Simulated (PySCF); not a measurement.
# From one method to the next for I, part 2 of 3

PySCF 2.14.0; each run moves one setting of the base script, with the edits that it forces. Earlier steps stand in the parts before.

### 6 Wb97x-v

Edit 4 changes functional: b3pw91 → wb97x-v.

Input file input.py:

```python
from pyscf import gto, dft

mol = gto.M(
    atom='I 0 0 0',
    basis='x2c-svpall',
    charge=0,
    spin=1,
    symmetry=True,
    verbose=4,
)
mf = dft.ROKS(mol, xc='wb97x-v')
mf = mf.sfx2c1e()
mf.kernel()
mf.analyze()
print('orbital energies (hartree):', mf.mo_energy[..., max(0, mol.nelec[1]-3):mol.nelec[0]+3].round(4))
```

The run is started by

```
$ OMP_NUM_THREADS=1 python input.py
```

Log:

```text
PySCF version 2.14.0

[INPUT] verbose = 4
[INPUT] num. atoms = 1
[INPUT] num. electrons = 53
[INPUT] charge = 0
[INPUT] spin (= nelec alpha-beta = 2S) = 1
[INPUT] symmetry True subgroup None
[INPUT] Mole.unit = angstrom
[INPUT] Symbol           X                Y                Z      unit          X                Y                Z       unit  Magmom
[INPUT]  1 I      0.000000000000   0.000000000000   0.000000000000 AA    0.000000000000   0.000000000000   0.000000000000 Bohr   0.0

nuclear repulsion = 0
point group symmetry = SO3
symmetry origin: [0. 0. 0.]
symmetry axis x: [1. 0. 0.]
symmetry axis y: [0. 1. 0.]
symmetry axis z: [0. 0. 1.]
num. orbitals of irrep s+0 = 6
num. orbitals of irrep p-1 = 5
num. orbitals of irrep p+0 = 5
num. orbitals of irrep p+1 = 5
num. orbitals of irrep d-2 = 3
num. orbitals of irrep d-1 = 3
num. orbitals of irrep d+0 = 3
num. orbitals of irrep d+1 = 3
num. orbitals of irrep d+2 = 3
number of shells = 3
number of NR pGTOs = 105
number of NR cGTOs = 36
basis = x2c-svpall
ecp = {}

******** <class 'pyscf.x2c.sfx2c1e.sfX2C1eSymAdaptedROKS'> ********
method = sfX2C1eSymAdaptedROKS
initial guess = minao
damping factor = 0
level_shift factor = 0
DIIS = <class 'pyscf.scf.diis.CDIIS'>
diis_start_cycle = 1
diis_space = 8
diis_damp = 0
SCF conv_tol = 1e-09
SCF conv_tol_grad = None
SCF max_cycles = 50
direct_scf = True
direct_scf_tol = 1e-13
num. doubly occ = 26  num. singly occ = 1
XC library pyscf.dft.libxc version 7.0.0
    S. Lehtola, C. Steigemann, M. J.T. Oliveira, and M. A.L. Marques.,  SoftwareX 7, 1–5 (2018)
XC functionals = wb97x-v
    N. Mardirossian and M. Head-Gordon.,  Phys. Chem. Chem. Phys. 16, 9904-9924 (2014)
radial grids:
    Treutler-Ahlrichs [JCP 102, 346 (1995); DOI:10.1063/1.469408] (M4) radial grids

becke partition: Becke, JCP 88, 2547 (1988); DOI:10.1063/1.454033
pruning grids: <function nwchem_prune>
grids dens level: 3
symmetrized grids: True
atomic radii adjust function: <function treutler_atomic_radii_adjust>
** Following is NLC and NLC Grids **
NLC functional = wb97x-v
radial grids:
    Treutler-Ahlrichs [JCP 102, 346 (1995); DOI:10.1063/1.469408] (M4) radial grids

becke partition: Becke, JCP 88, 2547 (1988); DOI:10.1063/1.454033
pruning grids: <function nwchem_prune>
grids dens level: 3
symmetrized grids: True
atomic radii adjust function: <function treutler_atomic_radii_adjust>
small_rho_cutoff = 0

******** <class 'pyscf.x2c.sfx2c1e.SpinFreeX2CHelper'> ********
approx = 1e
xuncontract = 1
Freeze 0 electrons in irreps []
    53 free electrons in irreps s+0 p-1 p+0 p+1 d-2 d-1 d+0 d+1 d+2
Set gradient conv threshold to 3.16228e-05
tot grids = 21960
tot grids = 21960
init E= -7114.43041588868
HOMO (p-1) = -0.361183002416855  LUMO (s+0) = 0.287577989811808
cycle= 1 E= -7114.67183955301  delta_E= -0.241  |g|= 0.0349  |ddm|= 0.912
HOMO (p-1) = -0.266608378125462  LUMO (s+0) = 0.30637583812292
cycle= 2 E= -7114.67216159978  delta_E= -0.000322  |g|= 0.00762  |ddm|= 0.0539
HOMO (p-1) = -0.268511280247346  LUMO (s+0) = 0.304975782979915
cycle= 3 E= -7114.67217710711  delta_E= -1.55e-05  |g|= 0.00131  |ddm|= 0.0122
HOMO (p-1) = -0.267869987171708  LUMO (s+0) = 0.305369963398743
cycle= 4 E= -7114.67217781473  delta_E= -7.08e-07  |g|= 0.000122  |ddm|= 0.0029
HOMO (p-1) = -0.267947873673661  LUMO (s+0) = 0.305313578059578
cycle= 5 E= -7114.67217782055  delta_E= -5.82e-09  |g|= 1.03e-05  |ddm|= 0.000237
HOMO (p-1) = -0.26794476491754  LUMO (s+0) = 0.305314873179342
cycle= 6 E= -7114.6721778206  delta_E= -4.82e-11  |g|= 5.38e-07  |ddm|= 2.19e-05
HOMO (p-1) = -0.267944884731131  LUMO (s+0) = 0.305314738571659
Extra cycle  E= -7114.6721778206  delta_E= 1.82e-12  |g|= 1.26e-07  |ddm|= 2.25e-06
converged SCF energy = -7114.6721778206
**** SCF Summaries ****
Total Energy =                       -7114.672177820598336
Nuclear Repulsion Energy =               0.000000000000000
One-electron Energy =                -9750.006731791068887
Two-electron Energy =                 2635.334553970470552
Two-electron Coulomb Energy =         2818.198455998632653
DFT Exchange-Correlation Energy =     -182.863902028162158
Wave-function symmetry = SO3
occupancy for each irrep:    s+0  p-1  p+0  p+1  d-2  d-1  d+0  d+1  d+2
double occ                     5    3    4    4    2    2    2    2    2
single occ                     0    1    0    0    0    0    0    0    0
**** MO energy ****
                          Roothaan           | alpha              | beta
MO #1   (s+0 #1 ) energy= -1212.35183473838  | -1212.35245842509  | -1212.35121105167  occ= 2
MO #2   (s+0 #2 ) energy= -188.107120544366  | -188.107488591074  | -188.106752497658  occ= 2
MO #3   (p-1 #1 ) energy= -168.970740005337  | -168.972125484238  | -168.969354526437  occ= 2
MO #4   (p+1 #1 ) energy= -168.968250055945  | -168.968528303792  | -168.967971808098  occ= 2
MO #5   (p+0 #1 ) energy= -168.968247701741  | -168.968525949598  | -168.967969453885  occ= 2
MO #6   (s+0 #3 ) energy= -38.3923387604534  | -38.3929785222842  | -38.3916989986222  occ= 2
MO #7   (p-1 #2 ) energy= -32.1516505426322  | -32.1533439740768  | -32.1499571111876  occ= 2
MO #8   (p+1 #2 ) energy= -32.1439183876874  | -32.1442746180208  | -32.1435621573541  occ= 2
MO #9   (p+0 #2 ) energy= -32.1439140885531  | -32.1442703188493  | -32.143557858257   occ= 2
MO #10  (d-2 #1 ) energy= -22.7323983561878  | -22.7332423944183  | -22.7315543179573  occ= 2
MO #11  (d+2 #1 ) energy= -22.7323974203728  | -22.7332420916955  | -22.7315527490501  occ= 2
MO #12  (d-1 #1 ) energy= -22.7323957042706  | -22.7332397426967  | -22.7315516658445  occ= 2
MO #13  (d+0 #1 ) energy= -22.7288019085694  | -22.7292295158893  | -22.7283743012494  occ= 2
MO #14  (d+1 #1 ) energy= -22.7270068436422  | -22.7272259279575  | -22.726787759327   occ= 2
MO #15  (s+0 #4 ) energy= -6.98227386738607  | -6.98396246272594  | -6.98058527204601  occ= 2
MO #16  (p-1 #3 ) energy= -5.01545353412327  | -5.0191885063685   | -5.01171856187756  occ= 2
MO #17  (p+1 #3 ) energy= -4.99471397055094  | -4.99548441944358  | -4.99394352165835  occ= 2
MO #18  (p+0 #3 ) energy= -4.99471073924787  | -4.99548118859981  | -4.99394028989595  occ= 2
MO #19  (d-2 #2 ) energy= -2.0753694811274   | -2.07832247686106  | -2.07241648539375  occ= 2
MO #20  (d-1 #2 ) energy= -2.07536766992425  | -2.07832066677786  | -2.07241467307065  occ= 2
MO #21  (d+2 #2 ) energy= -2.07529179931305  | -2.07830181162     | -2.0722817870061   occ= 2
MO #22  (d+0 #2 ) energy= -2.06361360792601  | -2.06506903794468  | -2.06215817790733  occ= 2
MO #23  (d+1 #2 ) energy= -2.05777630409603  | -2.05845472863422  | -2.05709787955784  occ= 2
MO #24  (s+0 #5 ) energy= -0.804533583804703 | -0.825760656637243 | -0.78330651097204  occ= 2
MO #25  (p+0 #4 ) energy= -0.372150500167761 | -0.377931796233103 | -0.366369204102434 occ= 2
MO #26  (p+1 #4 ) energy= -0.372150302942519 | -0.377931601571621 | -0.366369004313401 occ= 2
MO #27  (p-1 #4 ) energy= -0.267944884731131 | -0.418478438171658 | -0.117411332090113 occ= 1
MO #28  (s+0 #6 ) energy= 0.305314738571659  | 0.301774597682316  | 0.308854879461002  occ= 0
MO #29  (d+2 #3 ) energy= 0.4408098195152    | 0.424247949608424  | 0.457371689421977  occ= 0
MO #30  (d-1 #3 ) energy= 0.440938722664155  | 0.423794743367888  | 0.458082701960422  occ= 0
MO #31  (d-2 #3 ) energy= 0.4409394302804    | 0.423795443864622  | 0.458083416696178  occ= 0
MO #32  (d+0 #3 ) energy= 0.449911568988607  | 0.442434136623135  | 0.457389001354077  occ= 0
MO #33  (d+1 #3 ) energy= 0.454463129017623  | 0.451528208387572  | 0.457398049647671  occ= 0
MO #34  (p-1 #5 ) energy= 0.597858225499827  | 0.58709631708201   | 0.608620134716613  occ= 0
MO #35  (p+0 #5 ) energy= 0.618560871559071  | 0.616574683712328  | 0.620547059405818  occ= 0
MO #36  (p+1 #5 ) energy= 0.618561170568898  | 0.616574988434753  | 0.620547352703045  occ= 0
 ** Mulliken pop on meta-lowdin orthogonal AOs  **
 ** Mulliken pop  **
pop of  0 I 1s            2.00000
pop of  0 I 2s            2.00000
pop of  0 I 3s            2.00000
pop of  0 I 4s            2.00000
pop of  0 I 5s            1.99932
pop of  0 I 6s            0.00068
pop of  0 I 2px           2.00000
pop of  0 I 2py           2.00000
pop of  0 I 2pz           2.00000
pop of  0 I 3px           2.00000
pop of  0 I 3py           2.00000
pop of  0 I 3pz           2.00000
pop of  0 I 4px           2.00000
pop of  0 I 4py           2.00000
pop of  0 I 4pz           2.00000
pop of  0 I 5px           1.99936
pop of  0 I 5py           0.99878
pop of  0 I 5pz           1.99936
pop of  0 I 6px           0.00064
pop of  0 I 6py           0.00123
pop of  0 I 6pz           0.00064
pop of  0 I 3dxy          2.00000
pop of  0 I 3dyz          2.00000
pop of  0 I 3dz^2         2.00000
pop of  0 I 3dxz          2.00000
pop of  0 I 3dx2-y2       2.00000
pop of  0 I 4dxy          1.99999
pop of  0 I 4dyz          1.99999
pop of  0 I 4dz^2         1.99999
pop of  0 I 4dxz          1.99999
pop of  0 I 4dx2-y2       1.99999
pop of  0 I 5dxy          0.00001
pop of  0 I 5dyz          0.00001
pop of  0 I 5dz^2         0.00001
pop of  0 I 5dxz          0.00001
pop of  0 I 5dx2-y2       0.00001
 ** Mulliken atomic charges  **
charge of    0I =      0.00000
Dipole moment(X, Y, Z, Debye):  0.00000,  0.00000,  0.00000
orbital energies (hartree): [-0.8045 -0.3722 -0.3722 -0.2679  0.3053  0.4408  0.4409]
```

It took 12 s on 1 thread of Arm Neoverse V2, shared host.

Outcome: E(SCF) = -7114.672178 Eh, 6 cycles.

### 7 Bhandhlyp

Edit 5 changes functional: b3pw91 → bhandhlyp.

Input file input.py:

```python
from pyscf import gto, dft

mol = gto.M(
    atom='I 0 0 0',
    basis='x2c-svpall',
    charge=0,
    spin=1,
    symmetry=True,
    verbose=4,
)
mf = dft.ROKS(mol, xc='bhandhlyp')
mf = mf.sfx2c1e()
mf.kernel()
mf.analyze()
print('orbital energies (hartree):', mf.mo_energy[..., max(0, mol.nelec[1]-3):mol.nelec[0]+3].round(4))
```

The run is started by

```
$ OMP_NUM_THREADS=1 python input.py
```

Log:

```text
PySCF version 2.14.0

[INPUT] verbose = 4
[INPUT] num. atoms = 1
[INPUT] num. electrons = 53
[INPUT] charge = 0
[INPUT] spin (= nelec alpha-beta = 2S) = 1
[INPUT] symmetry True subgroup None
[INPUT] Mole.unit = angstrom
[INPUT] Symbol           X                Y                Z      unit          X                Y                Z       unit  Magmom
[INPUT]  1 I      0.000000000000   0.000000000000   0.000000000000 AA    0.000000000000   0.000000000000   0.000000000000 Bohr   0.0

nuclear repulsion = 0
point group symmetry = SO3
symmetry origin: [0. 0. 0.]
symmetry axis x: [1. 0. 0.]
symmetry axis y: [0. 1. 0.]
symmetry axis z: [0. 0. 1.]
num. orbitals of irrep s+0 = 6
num. orbitals of irrep p-1 = 5
num. orbitals of irrep p+0 = 5
num. orbitals of irrep p+1 = 5
num. orbitals of irrep d-2 = 3
num. orbitals of irrep d-1 = 3
num. orbitals of irrep d+0 = 3
num. orbitals of irrep d+1 = 3
num. orbitals of irrep d+2 = 3
number of shells = 3
number of NR pGTOs = 105
number of NR cGTOs = 36
basis = x2c-svpall
ecp = {}

******** <class 'pyscf.x2c.sfx2c1e.sfX2C1eSymAdaptedROKS'> ********
method = sfX2C1eSymAdaptedROKS
initial guess = minao
damping factor = 0
level_shift factor = 0
DIIS = <class 'pyscf.scf.diis.CDIIS'>
diis_start_cycle = 1
diis_space = 8
diis_damp = 0
SCF conv_tol = 1e-09
SCF conv_tol_grad = None
SCF max_cycles = 50
direct_scf = True
direct_scf_tol = 1e-13
num. doubly occ = 26  num. singly occ = 1
XC library pyscf.dft.libxc version 7.0.0
    S. Lehtola, C. Steigemann, M. J.T. Oliveira, and M. A.L. Marques.,  SoftwareX 7, 1–5 (2018)
XC functionals = bhandhlyp
    A. D. Becke.,  J. Chem. Phys. 98, 1372 (1993)
    Defined through Gaussian implementation.
radial grids:
    Treutler-Ahlrichs [JCP 102, 346 (1995); DOI:10.1063/1.469408] (M4) radial grids

becke partition: Becke, JCP 88, 2547 (1988); DOI:10.1063/1.454033
pruning grids: <function nwchem_prune>
grids dens level: 3
symmetrized grids: True
atomic radii adjust function: <function treutler_atomic_radii_adjust>
small_rho_cutoff = 0

******** <class 'pyscf.x2c.sfx2c1e.SpinFreeX2CHelper'> ********
approx = 1e
xuncontract = 1
Freeze 0 electrons in irreps []
    53 free electrons in irreps s+0 p-1 p+0 p+1 d-2 d-1 d+0 d+1 d+2
Set gradient conv threshold to 3.16228e-05
tot grids = 21960
init E= -7114.77153741032
HOMO (p-1) = -0.32659314538982  LUMO (s+0) = 0.247593253948961
cycle= 1 E= -7114.97576533725  delta_E= -0.204  |g|= 0.0403  |ddm|= 0.925
HOMO (p-1) = -0.263624710708614  LUMO (s+0) = 0.265370914845368
cycle= 2 E= -7114.9761190871  delta_E= -0.000354  |g|= 0.0123  |ddm|= 0.0706
HOMO (p-1) = -0.267097205563156  LUMO (s+0) = 0.263051886069895
cycle= 3 E= -7114.97615451538  delta_E= -3.54e-05  |g|= 0.00151  |ddm|= 0.0202
HOMO (p-1) = -0.266409305567807  LUMO (s+0) = 0.263440374172515
cycle= 4 E= -7114.97615524011  delta_E= -7.25e-07  |g|= 9.16e-05  |ddm|= 0.00293
HOMO (p-1) = -0.266458535193819  LUMO (s+0) = 0.26340648748883
cycle= 5 E= -7114.97615524406  delta_E= -3.95e-09  |g|= 8.09e-06  |ddm|= 0.000214
HOMO (p-1) = -0.266455326995631  LUMO (s+0) = 0.263408021942367
cycle= 6 E= -7114.97615524409  delta_E= -3.18e-11  |g|= 1.46e-07  |ddm|= 1.47e-05
HOMO (p-1) = -0.266455368336792  LUMO (s+0) = 0.263407978293902
Extra cycle  E= -7114.97615524409  delta_E=    0  |g|= 3.39e-08  |ddm|= 6.57e-07
converged SCF energy = -7114.97615524409
**** SCF Summaries ****
Total Energy =                       -7114.976155244093206
Nuclear Repulsion Energy =               0.000000000000000
One-electron Energy =                -9750.106393368670979
Two-electron Energy =                 2635.130238124577772
Two-electron Coulomb Energy =         2818.305299966871644
DFT Exchange-Correlation Energy =     -183.175061842294042
Wave-function symmetry = SO3
occupancy for each irrep:    s+0  p-1  p+0  p+1  d-2  d-1  d+0  d+1  d+2
double occ                     5    3    4    4    2    2    2    2    2
single occ                     0    1    0    0    0    0    0    0    0
**** MO energy ****
                          Roothaan           | alpha              | beta
MO #1   (s+0 #1 ) energy= -1217.44829416253  | -1217.44911553502  | -1217.44747279004  occ= 2
MO #2   (s+0 #2 ) energy= -189.973188734778  | -189.973690836203  | -189.972686633353  occ= 2
MO #3   (p-1 #1 ) energy= -170.576280553896  | -170.578318530847  | -170.574242576947  occ= 2
MO #4   (p+1 #1 ) energy= -170.574426924126  | -170.574720945978  | -170.574132902275  occ= 2
MO #5   (p+0 #1 ) energy= -170.574425985295  | -170.574720007153  | -170.574131963437  occ= 2
MO #6   (s+0 #3 ) energy= -39.1762316784151  | -39.1771818365095  | -39.1752815203209  occ= 2
MO #7   (p-1 #2 ) energy= -32.7953463971795  | -32.7982374062907  | -32.7924553880684  occ= 2
MO #8   (p+1 #2 ) energy= -32.7887280528288  | -32.7891636242754  | -32.7882924813823  occ= 2
MO #9   (p+0 #2 ) energy= -32.7887262541462  | -32.7891618256219  | -32.7882906826706  occ= 2
MO #10  (d-2 #1 ) energy= -23.1599305925219  | -23.1609801525206  | -23.1588810325233  occ= 2
MO #11  (d+2 #1 ) energy= -23.1599302616216  | -23.1609801582713  | -23.1588803649719  occ= 2
MO #12  (d-1 #1 ) energy= -23.1599293632511  | -23.1609789233445  | -23.1588798031578  occ= 2
MO #13  (d+0 #1 ) energy= -23.1564808782286  | -23.1569859311743  | -23.155975825283   occ= 2
MO #14  (d+1 #1 ) energy= -23.1547574555724  | -23.1549900937825  | -23.1545248173623  occ= 2
MO #15  (s+0 #4 ) energy= -7.22169314551042  | -7.22438510986956  | -7.21900118115131  occ= 2
MO #16  (p-1 #3 ) energy= -5.17714534589851  | -5.18394093842082  | -5.17034975337488  occ= 2
MO #17  (p+1 #3 ) energy= -5.15923786386995  | -5.16025701330087  | -5.15821871443907  occ= 2
MO #18  (p+0 #3 ) energy= -5.15923705221554  | -5.16025620149918  | -5.15821790293193  occ= 2
MO #19  (d-2 #2 ) energy= -2.1017927900927   | -2.10546730808898  | -2.09811827209642  occ= 2
MO #20  (d-1 #2 ) energy= -2.10179198882524  | -2.10546650862288  | -2.09811746902761  occ= 2
MO #21  (d+2 #2 ) energy= -2.10176001458239  | -2.10543813928768  | -2.0980818898771   occ= 2
MO #22  (d+0 #2 ) energy= -2.09051521638771  | -2.09222693340146  | -2.08880349937397  occ= 2
MO #23  (d+1 #2 ) energy= -2.0848935846748   | -2.0856222301224   | -2.08416493922722  occ= 2
MO #24  (s+0 #5 ) energy= -0.763495718176205 | -0.789080445437541 | -0.73791099091504  occ= 2
MO #25  (p+0 #4 ) energy= -0.32327421555534  | -0.33059096784202  | -0.315957463268644 occ= 2
MO #26  (p+1 #4 ) energy= -0.323274193538436 | -0.330590946426104 | -0.315957440650767 occ= 2
MO #27  (p-1 #4 ) energy= -0.266455368336792 | -0.373730485194843 | -0.15918025117031  occ= 1
MO #28  (s+0 #6 ) energy= 0.263407978293902  | 0.258537787968283  | 0.268278168619515  occ= 0
MO #29  (d-1 #3 ) energy= 0.402529478878297  | 0.382800489791376  | 0.422258467965222  occ= 0
MO #30  (d-2 #3 ) energy= 0.402529784081749  | 0.382800796332452  | 0.422258771831054  occ= 0
MO #31  (d+2 #3 ) energy= 0.402543498182519  | 0.382886379742939  | 0.422200616622105  occ= 0
MO #32  (d+0 #3 ) energy= 0.411418116735803  | 0.402797880755157  | 0.42003835271645   occ= 0
MO #33  (d+1 #3 ) energy= 0.415855730107083  | 0.41275407416039   | 0.418957386053778  occ= 0
MO #34  (p-1 #5 ) energy= 0.560081810393307  | 0.543747049837041  | 0.576416570639762  occ= 0
MO #35  (p+0 #5 ) energy= 0.578043440267123  | 0.575562865926776  | 0.580524014607477  occ= 0
MO #36  (p+1 #5 ) energy= 0.578043566226308  | 0.575562992986284  | 0.580524139466321  occ= 0
 ** Mulliken pop on meta-lowdin orthogonal AOs  **
 ** Mulliken pop  **
pop of  0 I 1s            2.00000
pop of  0 I 2s            2.00000
pop of  0 I 3s            2.00000
pop of  0 I 4s            2.00000
pop of  0 I 5s            1.99880
pop of  0 I 6s            0.00121
pop of  0 I 2px           2.00000
pop of  0 I 2py           2.00000
pop of  0 I 2pz           2.00000
pop of  0 I 3px           2.00000
pop of  0 I 3py           2.00000
pop of  0 I 3pz           2.00000
pop of  0 I 4px           2.00000
pop of  0 I 4py           2.00000
pop of  0 I 4pz           2.00000
pop of  0 I 5px           1.99964
pop of  0 I 5py           0.99915
pop of  0 I 5pz           1.99964
pop of  0 I 6px           0.00036
pop of  0 I 6py           0.00085
pop of  0 I 6pz           0.00036
pop of  0 I 3dxy          2.00000
pop of  0 I 3dyz          2.00000
pop of  0 I 3dz^2         2.00000
pop of  0 I 3dxz          2.00000
pop of  0 I 3dx2-y2       2.00000
pop of  0 I 4dxy          2.00000
pop of  0 I 4dyz          2.00000
pop of  0 I 4dz^2         2.00000
pop of  0 I 4dxz          2.00000
pop of  0 I 4dx2-y2       2.00000
pop of  0 I 5dxy          0.00000
pop of  0 I 5dyz          0.00000
pop of  0 I 5dz^2         0.00000
pop of  0 I 5dxz          0.00000
pop of  0 I 5dx2-y2       0.00000
 ** Mulliken atomic charges  **
charge of    0I =     -0.00000
Dipole moment(X, Y, Z, Debye):  0.00000,  0.00000,  0.00000
orbital energies (hartree): [-0.7635 -0.3233 -0.3233 -0.2665  0.2634  0.4025  0.4025]
```

Run time: 1.7 s. Hardware: 1 thread of Arm Neoverse V2, shared host.

This run: E(SCF) = -7114.976155 Eh, 6 cycles.

(Part 2 of 3 ends here.)
